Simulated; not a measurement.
# ZnO2: one candidate structure, part 2 of 3

Where does ZnO2 go from the start given, structure listed in a database for this formula (Pa-3, No. 205)?

DFT PBE, scalar-relativistic, plane waves, PAW. The steps go on from the part before.

**3. Full relaxation**

input.yaml reads:

```yaml
crystal:
  lattice:
    - [4.957327, 0.0, 0.0]
    - [0.0, 4.957327, 0.0]
    - [0.0, 0.0, 4.957327]
  atoms:
    - { symbol: Zn, position: [0.0, 0.5, 0.5] }
    - { symbol: Zn, position: [0.5, 0.5, 0.0] }
    - { symbol: Zn, position: [0.5, 0.0, 0.5] }
    - { symbol: Zn, position: [0.0, 0.0, 0.0] }
    - { symbol: O, position: [0.412583, 0.087417, 0.912583] }
    - { symbol: O, position: [0.087417, 0.912583, 0.412583] }
    - { symbol: O, position: [0.912583, 0.412583, 0.087417] }
    - { symbol: O, position: [0.587417, 0.587417, 0.587417] }
    - { symbol: O, position: [0.412583, 0.412583, 0.412583] }
    - { symbol: O, position: [0.087417, 0.587417, 0.912583] }
    - { symbol: O, position: [0.912583, 0.087417, 0.587417] }
    - { symbol: O, position: [0.587417, 0.912583, 0.087417] }
basis:
  ecutwfc: 420
kpoints:
  mp_grid: { grid: [6, 6, 6] }
hamiltonian:
  xc: pbe
scf:
  occupations: { method: gaussian, width: 0.02 }
output:
  forces: true
  stress: true
  eigenvalues: true
relax:
  adjacent_minimum: "off"
  f_tol: 0.01
  max_steps: 80
  cell: { stress_tol: 0.05 }
```

On the command line:

```
$ dft run input.yaml --threads 1 --pin off --max-ram 2560MiB --backend cpu --events-out ev --progress --plain --runs-dir out
```

Standard output:

```text
Warning: RAYON_NUM_THREADS=1 ignored (pool sized by the plan → 1); use --threads N
Engine: dft, x86_64-unknown-linux-gnu
Pseudopotentials: kind: paw
Pseudopotential: Zn, paw, valence charge 12, recommended cutoff 420 eV (normal), Zn.paw
Pseudopotential: O, paw, valence charge 6, recommended cutoff 420 eV (normal), O.paw
Functional definition: PBE
  parameter kappa = 0.804
  parameter beta = 0.06672455060314922
  exchange = pbe_x(kappa = kappa, mu = beta*pi^2/3)
  correlation = pbe_c(beta = beta)
Crystal: 12 atoms, lattice volume = 121.827 Å³
Basis set: ecut = 420 eV, 2373 PW (Γ), exchange–correlation on 72×72×72 points (8 copies of the dense FFT grid, shifted against one another)
Bands: 60, of which v1, the nominal top of the filled ones, is band 48 counted from 1 (47 counted from 0)
Symmetry: 24 space group operations
Space group: Pa-3 (ITA 205), of the structure as read, at distance tolerance 5.0e-5 Å
k-points: 24 of 216
Non-local potential: Zn, projectors of the file, l = 0: 2, l = 1: 2, l = 2: 3, l = 3: 1
Non-local potential: O, projectors of the file, l = 0: 2, l = 1: 2, l = 2: 1
PAW form: soft (Blöchl's): semilocal exchange-correlation on the pseudo side does not see the compensation charge
PAW one-centre angular grid: Zn, 590 points (default); XC on 64 Gauss nodes
PAW one-centre angular grid: O, 110 points (default); XC on 64 Gauss nodes
Initial density: superposition of atomic densities (neutral atoms: chi_scale 0, normalization atom), corrected by the library's trained network
Initial wavefunctions: pseudopotential atomic-orbital guess
Functional: x = pbe(κ = 0.804, μ = 0.2195149727645171), c = pbe(β = 0.06672455060314922)
SCF iter   1: F=—  HF=-17804.419792 eV  |F-HF|=—  |Δ(HF+E_count)|=         —  Δρ=3.67e-3  dr2=1.12e-2  ethr=1.77e-3  ⟨swp⟩=6.7  Hψ=5615  notcnv=0  defer=7
preconditioner: auto → Resta (q_TF=auto, 2.622 Å⁻¹)  ε∞=7.4  [insulator: Δε(μ)=2.177 eV  Ē_g=13.059 eV  σ=0.020 eV  W_gap=1.00  n_scr=32 (ndim 8)  ℏωp=33.0 eV  f_vac=0.007  D(μ)=0.00/eV (n_scr^D=0)  ε∞_Penn≈7.4]
SCF iter   2: F=—  HF=-17804.421628 eV  |F-HF|=—  |Δ(HF+E_count)|=   1.84e-3  Δρ=1.37e-3  dr2=1.61e-3  ethr=1.17e-5  ⟨swp⟩=2.0  Hψ=2734  notcnv=0  defer=147
SCF iter   3: F=—  HF=-17804.422135 eV  |F-HF|=—  |Δ(HF+E_count)|=   5.08e-4  Δρ=9.11e-4  dr2=8.12e-4  ethr=1.67e-6  ⟨swp⟩=2.0  Hψ=2205  notcnv=0  defer=147
SCF iter   4: F=—  HF=-17804.422118 eV  |F-HF|=—  |Δ(HF+E_count)|=   1.70e-5  Δρ=2.30e-4  dr2=3.60e-5  ethr=8.46e-7  ⟨swp⟩=2.0  Hψ=2197  notcnv=0  defer=147
SCF iter   5: F=—  HF=-17804.422028 eV  |F-HF|=—  |Δ(HF+E_count)|=   9.03e-5  Δρ=6.67e-5  dr2=2.97e-6  ethr=3.75e-8  ⟨swp⟩=2.0  Hψ=2443  notcnv=0  defer=147
SCF iter   6: F=—  HF=-17804.422029 eV  |F-HF|=—  |Δ(HF+E_count)|=   1.02e-6  Δρ=2.24e-5  dr2=3.60e-7  ethr=3.10e-9  ⟨swp⟩=2.0  Hψ=2371  notcnv=0  defer=147
SCF iter   7: F=-17804.422029 eV  HF=-17804.422029 eV  |F-HF|=2.00e-8  |Δ(HF+E_count)|=   4.86e-8  Δρ=3.53e-6  dr2=1.15e-8  ethr=1.04e-10  ⟨swp⟩=8.9  Hψ=6002  notcnv=0
SCF 1 converged in 7 iterations: F = -17804.422029 eV  dr2 = 1.15e-8
relax step   1: F+E_penalty+E_count = -17804.42202916 eV  Δ(F+E_penalty+E_count) = +0.000e0 eV  max|allowed force component| = 7.062e-2 eV/Å  Δτ_max = 0.0000 Å  P = -0.921 GPa  Ω = 121.827 Å³  (7 SCF iters, dr2 threshold 1.00e-7 eV, accepted)
Crystal: 12 atoms, lattice volume = 121.461 Å³
Initial density: handed on by an earlier stage of this run
Initial wavefunctions: those handed on with the density
iter 1 solved again at ethr=3.20e-7 eV; its pass at ethr=3.10e-3 eV (dr2=3.07e-4 eV) is discarded
SCF iter   1: F=—  HF=-17804.426616 eV  |F-HF|=—  |Δ(HF+E_count)|=         —  Δρ=6.48e-4  dr2=3.06e-4  ethr=3.20e-7  ⟨swp⟩=2.1  Hψ=5091  notcnv=0
preconditioner: auto → Resta (q_TF=auto, 2.623 Å⁻¹)  ε∞=7.4  [insulator: Δε(μ)=2.193 eV  Ē_g=13.070 eV  σ=0.020 eV  W_gap=1.00  n_scr=32 (ndim 8)  ℏωp=33.0 eV  f_vac=0.005  D(μ)=0.00/eV (n_scr^D=0)  ε∞_Penn≈7.4]
SCF iter   2: F=—  HF=-17804.426424 eV  |F-HF|=—  |Δ(HF+E_count)|=   1.91e-4  Δρ=2.94e-4  dr2=6.15e-5  ethr=3.18e-7  ⟨swp⟩=2.3  Hψ=2410  notcnv=0
SCF iter   3: F=—  HF=-17804.426408 eV  |F-HF|=—  |Δ(HF+E_count)|=   1.60e-5  Δρ=1.33e-4  dr2=2.01e-5  ethr=6.41e-8  ⟨swp⟩=2.0  Hψ=2371  notcnv=0
SCF iter   4: F=—  HF=-17804.426403 eV  |F-HF|=—  |Δ(HF+E_count)|=   5.39e-6  Δρ=4.89e-5  dr2=1.91e-6  ethr=2.09e-8  ⟨swp⟩=2.1  Hψ=2284  notcnv=0
iter 5 did not close the SCF: its close was put off for the readings that it lacked (scf_convergence_deferred on its scf_iter line)
SCF iter   5: F=-17804.426404 eV  HF=-17804.426404 eV  |F-HF|=6.54e-8  |Δ(HF+E_count)|=   9.58e-7  Δρ=1.31e-5  dr2=9.96e-8  ethr=1.99e-9  ⟨swp⟩=2.0  Hψ=2294  notcnv=0
SCF iter   6: F=-17804.426404 eV  HF=-17804.426404 eV  |F-HF|=5.25e-9  |Δ(HF+E_count)|=   7.40e-8  Δρ=1.65e-6  dr2=2.52e-9  ethr=1.04e-10  ⟨swp⟩=1.5  Hψ=4649  notcnv=0
SCF 2 converged in 6 iterations: F = -17804.426404 eV  dr2 = 2.52e-9
relax step   2: F+E_penalty+E_count = -17804.42640399 eV  Δ(F+E_penalty+E_count) = -4.375e-3 eV  max|allowed force component| = 4.224e-2 eV/Å  Δτ_max = 0.0008 Å  P = -0.403 GPa  Ω = 121.461 Å³  energy of the carried Pulay correction = +2.261e-3 eV  (6 SCF iters, dr2 threshold 1.20e-6 eV, accepted)
Crystal: 12 atoms, lattice volume = 121.209 Å³
iter 1 solved again at ethr=3.24e-7 eV; its pass at ethr=3.10e-3 eV (dr2=3.11e-4 eV) is discarded
SCF iter   1: F=—  HF=-17804.428881 eV  |F-HF|=—  |Δ(HF+E_count)|=         —  Δρ=8.37e-4  dr2=2.98e-4  ethr=3.24e-7  ⟨swp⟩=2.8  Hψ=5193  notcnv=0
preconditioner: auto → Resta (q_TF=auto, 2.624 Å⁻¹)  ε∞=7.4  [insulator: Δε(μ)=2.209 eV  Ē_g=13.098 eV  σ=0.020 eV  W_gap=1.00  n_scr=32 (ndim 8)  ℏωp=33.0 eV  f_vac=0.005  D(μ)=0.00/eV (n_scr^D=0)  ε∞_Penn≈7.4]
SCF iter   2: F=—  HF=-17804.428707 eV  |F-HF|=—  |Δ(HF+E_count)|=   1.73e-4  Δρ=3.94e-4  dr2=6.04e-5  ethr=3.11e-7  ⟨swp⟩=3.0  Hψ=2797  notcnv=0
SCF iter   3: F=—  HF=-17804.428701 eV  |F-HF|=—  |Δ(HF+E_count)|=   6.21e-6  Δρ=1.28e-4  dr2=1.34e-5  ethr=6.30e-8  ⟨swp⟩=2.0  Hψ=2344  notcnv=0
SCF iter   4: F=—  HF=-17804.428697 eV  |F-HF|=—  |Δ(HF+E_count)|=   4.42e-6  Δρ=4.60e-5  dr2=1.54e-6  ethr=1.40e-8  ⟨swp⟩=2.0  Hψ=2330  notcnv=0
iter 5 did not close the SCF: its close was put off for the readings that it lacked (scf_convergence_deferred on its scf_iter line)
SCF iter   5: F=-17804.428697 eV  HF=-17804.428697 eV  |F-HF|=7.19e-8  |Δ(HF+E_count)|=   4.65e-7  Δρ=1.22e-5  dr2=9.08e-8  ethr=1.60e-9  ⟨swp⟩=2.0  Hψ=2249  notcnv=0
SCF iter   6: F=-17804.428697 eV  HF=-17804.428697 eV  |F-HF|=2.63e-9  |Δ(HF+E_count)|=   7.98e-8  Δρ=1.24e-6  dr2=1.26e-9  ethr=9.46e-11  ⟨swp⟩=1.9  Hψ=4912  notcnv=0
SCF 3 converged in 6 iterations: F = -17804.428697 eV  dr2 = 1.26e-9
relax step   3: F+E_penalty+E_count = -17804.42869740 eV  Δ(F+E_penalty+E_count) = -2.293e-3 eV  max|allowed force component| = 1.898e-3 eV/Å  Δτ_max = 0.0014 Å  P = +0.017 GPa  Ω = 121.209 Å³  energy of the carried Pulay correction = +3.821e-3 eV  (6 SCF iters, dr2 threshold 4.07e-7 eV, accepted)
Initial wavefunctions: pseudopotential atomic-orbital guess (no wavefunctions were taken with the density)
iter 1 solved again at ethr=1.01e-7 eV; its pass at ethr=3.10e-3 eV (dr2=9.67e-5 eV) is discarded
SCF iter   1: F=—  HF=-17804.425273 eV  |F-HF|=—  |Δ(HF+E_count)|=         —  Δρ=4.81e-5  dr2=4.21e-7  ethr=1.01e-7  ⟨swp⟩=3.1  Hψ=9370  notcnv=0
preconditioner: auto → Resta (q_TF=auto, 2.624 Å⁻¹)  ε∞=7.4  [insulator: Δε(μ)=2.205 eV  Ē_g=13.095 eV  σ=0.020 eV  W_gap=1.00  n_scr=32 (ndim 8)  ℏωp=33.0 eV  f_vac=0.005  D(μ)=0.00/eV (n_scr^D=0)  ε∞_Penn≈7.4]
SCF iter   2: F=—  HF=-17804.425162 eV  |F-HF|=—  |Δ(HF+E_count)|=   1.11e-4  Δρ=2.77e-5  dr2=2.16e-7  ethr=4.38e-10  ⟨swp⟩=2.0  Hψ=2592  notcnv=0
SCF iter   3: F=—  HF=-17804.425162 eV  |F-HF|=—  |Δ(HF+E_count)|=   1.61e-7  Δρ=7.35e-6  dr2=1.08e-8  ethr=2.25e-10  ⟨swp⟩=2.0  Hψ=2355  notcnv=0
SCF iter   4: F=—  HF=-17804.425162 eV  |F-HF|=—  |Δ(HF+E_count)|=   1.33e-9  Δρ=1.81e-6  dr2=2.90e-9  ethr=1.12e-11  ⟨swp⟩=2.0  Hψ=2592  notcnv=0
SCF iter   5: F=—  HF=-17804.425162 eV  |F-HF|=—  |Δ(HF+E_count)|=  5.09e-11  Δρ=4.08e-7  dr2=6.08e-11  ethr=3.02e-12  ⟨swp⟩=2.0  Hψ=2188  notcnv=0
SCF iter   6: F=-17804.425162 eV  HF=-17804.425162 eV  |F-HF|=1.46e-11  |Δ(HF+E_count)|=  2.22e-10  Δρ=1.11e-7  dr2=1.03e-11  ethr=1.00e-12  ⟨swp⟩=4.2  Hψ=4839  notcnv=0
SCF 4 converged in 6 iterations: F = -17804.425162 eV  dr2 = 1.03e-11
relax step   4: F+E_penalty+E_count = -17804.42516208 eV  Δ(F+E_penalty+E_count) = +3.535e-3 eV  max|allowed force component| = 1.905e-3 eV/Å  Δτ_max = 0.0000 Å  P = -0.026 GPa  Ω = 121.209 Å³  stress off target by 2.61e-2 GPa  SCF on the basis re-selected at this cell (its energy is not comparable with the rows above)  (6 SCF iters)
basis re-selected at this cell: Δ(F+E_penalty+E_count) = +3.535e-3 eV, ΔP = -0.043 GPa vs the last step (what re-selecting the basis moved, of the pressure what is left beyond the Pulay correction that the steps carried, after the strain that the cell walked since its last selection, with what the two solves' SCF thresholds leave and, on support functions, any second-order correction that the steps lacked; it is no measure of the basis error at this ecutwfc). This SCF's stress stands 2.61e-2 GPa from its target on what of the cell is left free (relax.cell.stress_tol is 5.00e-2 GPa) and its largest allowed force component is 1.90e-3 eV/Å (relax.f_tol is 1.00e-2 eV/Å): within both
SCF converged after 6 iterations
Free energy (F): -17804.425162 eV
Harris-Foulkes:  -17804.425162 eV  (|F-HF|=1.46e-11)
Internal energy: -17804.425162 eV  (E = F + TS)
E sigma→0 (E₀):  -17804.425162 eV
Fermi energy:    9.331762 eV
--- Per-component energies (eV) ---
  E_band       = 112.433819
  E_kinetic    = 1908.743201
  E_local      = -8741.608294  (includes V_loc(G=0)·N_el)
  E_nonlocal   = 2872.939833
  E_hartree    = 3465.900924
  E_xc         = -1127.162571
  E_vxc        = -946.094317  (∫ρ·V_xc dr)
  E_paw        = -8598.364239  (= ΣΔE_a)
  E_vpaw       = -1913.365726  (= ΣTr[D̂ρ^β])
  E_aug_tail   = 0.017543  (compensation charges beyond the density's cutoff)
  E_ewald      = -7584.891559
  E_smearing   = -0.000000  (= −TS)
  E_closure    = 0.000000  (closes the sum)
  Σ components = -17804.425162   (vs F -17804.425162, Δ=0.00e0)
--- Forces (eV/Å), atoms counted from 1 ---
  atom   1  Zn     0.00000000    -0.00000000     0.00000000
  atom   2  Zn     0.00000000     0.00000000     0.00000000
  atom   3  Zn    -0.00000000    -0.00000000    -0.00000000
  atom   4  Zn     0.00000000     0.00000000    -0.00000000
  atom   5  O      0.00190465    -0.00190465     0.00190465
  atom   6  O     -0.00190465     0.00190465     0.00190465
  atom   7  O      0.00190465     0.00190465    -0.00190465
  atom   8  O     -0.00190465    -0.00190465    -0.00190465
  atom   9  O      0.00190465     0.00190465     0.00190465
  atom  10  O     -0.00190465    -0.00190465     0.00190465
  atom  11  O      0.00190465    -0.00190465    -0.00190465
  atom  12  O     -0.00190465     0.00190465    -0.00190465
  max |Σ_I F_I| component: 1.02e-17 eV/Å
--- Stress (GPa, compression-positive) ---
       -0.026127      -0.000000       0.000000
       -0.000000      -0.026127       0.000000
        0.000000       0.000000      -0.026127
  P = ⅓ Tr σ = -0.0261 GPa (-0.261 kbar)
--- Band table (eV; the first three rows and the last of 24) ---
  k-point 0: bands = ["-13.9491", "-13.2603", "-13.2603", "-13.2603", "-7.6557", "-7.6557", "-7.6557", "-7.3051", "0.7536", "0.7536", "0.7536", "0.8335", "1.8821", "1.8821", "1.8821", "2.3004", "2.3004", "2.3004", "2.3716", "2.3716", "2.7346", "2.7346", "2.9287", "2.9287", "2.9287", "2.9956", "2.9956", "2.9956", "3.1037", "3.1037", "3.1145", "3.1145", "3.1145", "3.1382", "3.5633", "3.5633", "3.5633", "3.6722", "3.6722", "3.6722", "5.0684", "5.0684", "5.0684", "7.9530", "7.9530", "7.9530", "8.2292", "8.2292", "10.9971", "11.4943", "11.4943", "11.4943", "11.7172", "14.9996", "14.9996", "14.9996", "18.2051", "18.2051", "18.2051", "19.5602"]
  k-point 1: bands = ["-13.9028", "-13.3055", "-13.2544", "-13.2544", "-7.6665", "-7.6624", "-7.6481", "-7.3465", "0.7261", "0.7288", "0.7363", "0.7758", "1.7250", "1.7621", "1.9008", "2.1413", "2.2957", "2.3110", "2.3948", "2.4201", "2.4811", "2.7149", "2.7987", "2.8676", "2.9617", "2.9776", "2.9978", "3.0902", "3.1127", "3.1137", "3.1204", "3.1657", "3.1980", "3.2199", "3.5347", "3.6170", "3.6615", "3.7825", "3.9312", "4.0295", "5.0541", "5.3091", "5.3312", "7.8153", "7.8352", "7.9507", "7.9558", "8.2018", "10.6169", "11.3961", "11.4782", "11.7035", "12.0852", "14.7977", "14.9360", "14.9906", "18.1762", "18.2090", "18.2096", "18.4511"]
  k-point 2: bands = ["-13.7760", "-13.4302", "-13.2426", "-13.2425", "-7.6851", "-7.6780", "-7.6169", "-7.4450", "0.5463", "0.5877", "0.7160", "0.7954", "1.5947", "1.7619", "1.7833", "1.9410", "2.2285", "2.2618", "2.3354", "2.4605", "2.5004", "2.7040", "2.7167", "2.7192", "2.9712", "2.9765", "2.9807", "3.0506", "3.1123", "3.1136", "3.1768", "3.2532", "3.3141", "3.3905", "3.5435", "3.6061", "3.7734", "3.8158", "4.3564", "4.6775", "5.2398", "5.9559", "6.0084", "7.1954", "7.4163", "7.4742", "7.9803", "8.1294", "10.4782", "11.1095", "11.4669", "11.6356", "12.8600", "14.2634", "14.8288", "14.9328", "17.7806", "18.1873", "18.2382", "18.3167"]
  k-point 23: bands = ["-13.3700", "-13.3700", "-13.3700", "-13.3700", "-7.7913", "-7.7913", "-7.7913", "-7.7913", "0.7279", "0.7279", "0.7279", "0.7279", "1.5402", "1.5402", "1.5402", "1.5402", "1.6193", "1.6193", "1.6193", "1.6193", "3.0013", "3.0013", "3.0013", "3.0013", "3.0414", "3.0414", "3.0414", "3.0414", "3.1182", "3.1182", "3.1182", "3.1182", "4.0882", "4.0882", "4.0882", "4.0882", "5.6328", "5.6328", "5.6328", "5.6328", "6.1346", "6.1346", "6.1346", "6.1346", "6.3064", "6.3064", "6.3064", "6.3064", "11.7251", "11.7251", "11.7251", "11.7251", "14.5693", "14.5693", "14.5693", "14.5693", "15.2509", "15.2509", "15.2509", "15.2509"]
--- Relaxed structure (3 steps of the walk, 3 accepted, 1 SCFs on fresh bases) ---
  F+E_penalty+E_count = -17804.42516208 eV   max|allowed force component| = 1.905e-3 eV/Å   (the final SCF, on the basis selected at the relaxed cell)
  cell:  # Å, volume = 121.2090 Å³
    - [4.948933845448658, -1.1555579666323413e-33, 0.0]
    - [-9.790143883968448e-34, 4.948933845448658, 0.0]
    - [0.0, 0.0, 4.948933845448658]
  atoms:
    - { symbol: Zn, position: [-2.733837641952799e-21, 0.5, 0.5] }
    - { symbol: Zn, position: [0.5, 0.5, 3.645116855937028e-21] }
    - { symbol: Zn, position: [0.5, 7.290233711874057e-21, 0.5] }
    - { symbol: Zn, position: [-2.7338376419527475e-21, 7.290233711874049e-21, 3.6451168559370215e-21] }
    - { symbol: O, position: [0.4128353697550017, 0.08716463024499824, 0.9128353697550018] }
    - { symbol: O, position: [0.08716463024499824, 0.9128353697550018, 0.4128353697550017] }
    - { symbol: O, position: [0.9128353697550018, 0.4128353697550017, 0.08716463024499824] }
    - { symbol: O, position: [0.5871646302449982, 0.5871646302449982, 0.5871646302449982] }
    - { symbol: O, position: [0.4128353697550017, 0.4128353697550017, 0.4128353697550017] }
    - { symbol: O, position: [0.08716463024499824, 0.5871646302449982, 0.9128353697550018] }
    - { symbol: O, position: [0.9128353697550018, 0.08716463024499824, 0.5871646302449982] }
    - { symbol: O, position: [0.5871646302449982, 0.9128353697550018, 0.08716463024499824] }
```

It took 26 s on 1 thread of Intel Xeon 6975P-C (Granite Rapids), shared host; peak memory 0.51 GiB.

The steps of the relaxation:

| step | energy from step 1 (eV/cell) | largest force component (eV/Å) | pressure (GPa) | volume (Å³) |
| --- | --- | --- | --- | --- |
| 1 | 0.0000 | 0.0706 | -0.92 | 121.83 |
| 2 | -0.0044 | 0.0422 | -0.40 | 121.46 |
| 3 | -0.0067 | 0.0019 | 0.02 | 121.21 |
| 4 | -0.0031 | 0.0019 | -0.03 | 121.21 |

Step 1 is the start. Step 4 repeats the geometry before it on a plane-wave basis chosen anew for that cell, so its energy need not be comparable with the rows above.

|  | before | after | change |
| --- | --- | --- | --- |
| a (Å) | 4.957 | 4.949 | -0.2 % |
| b (Å) | 4.957 | 4.949 | -0.2 % |
| c (Å) | 4.957 | 4.949 | -0.2 % |
| volume (Å³/atom) | 10.15 | 10.10 | -0.5 % |
| shortest distance (Å) | 1.501 | 1.494 | -0.5 % |
| space group (0.01 Å) | Pa-3 | Pa-3 | same |

Forces and stress were held to the start's 24 operations: a distortion of lower symmetry was not tested.

(Continued in part 3 of 3.)
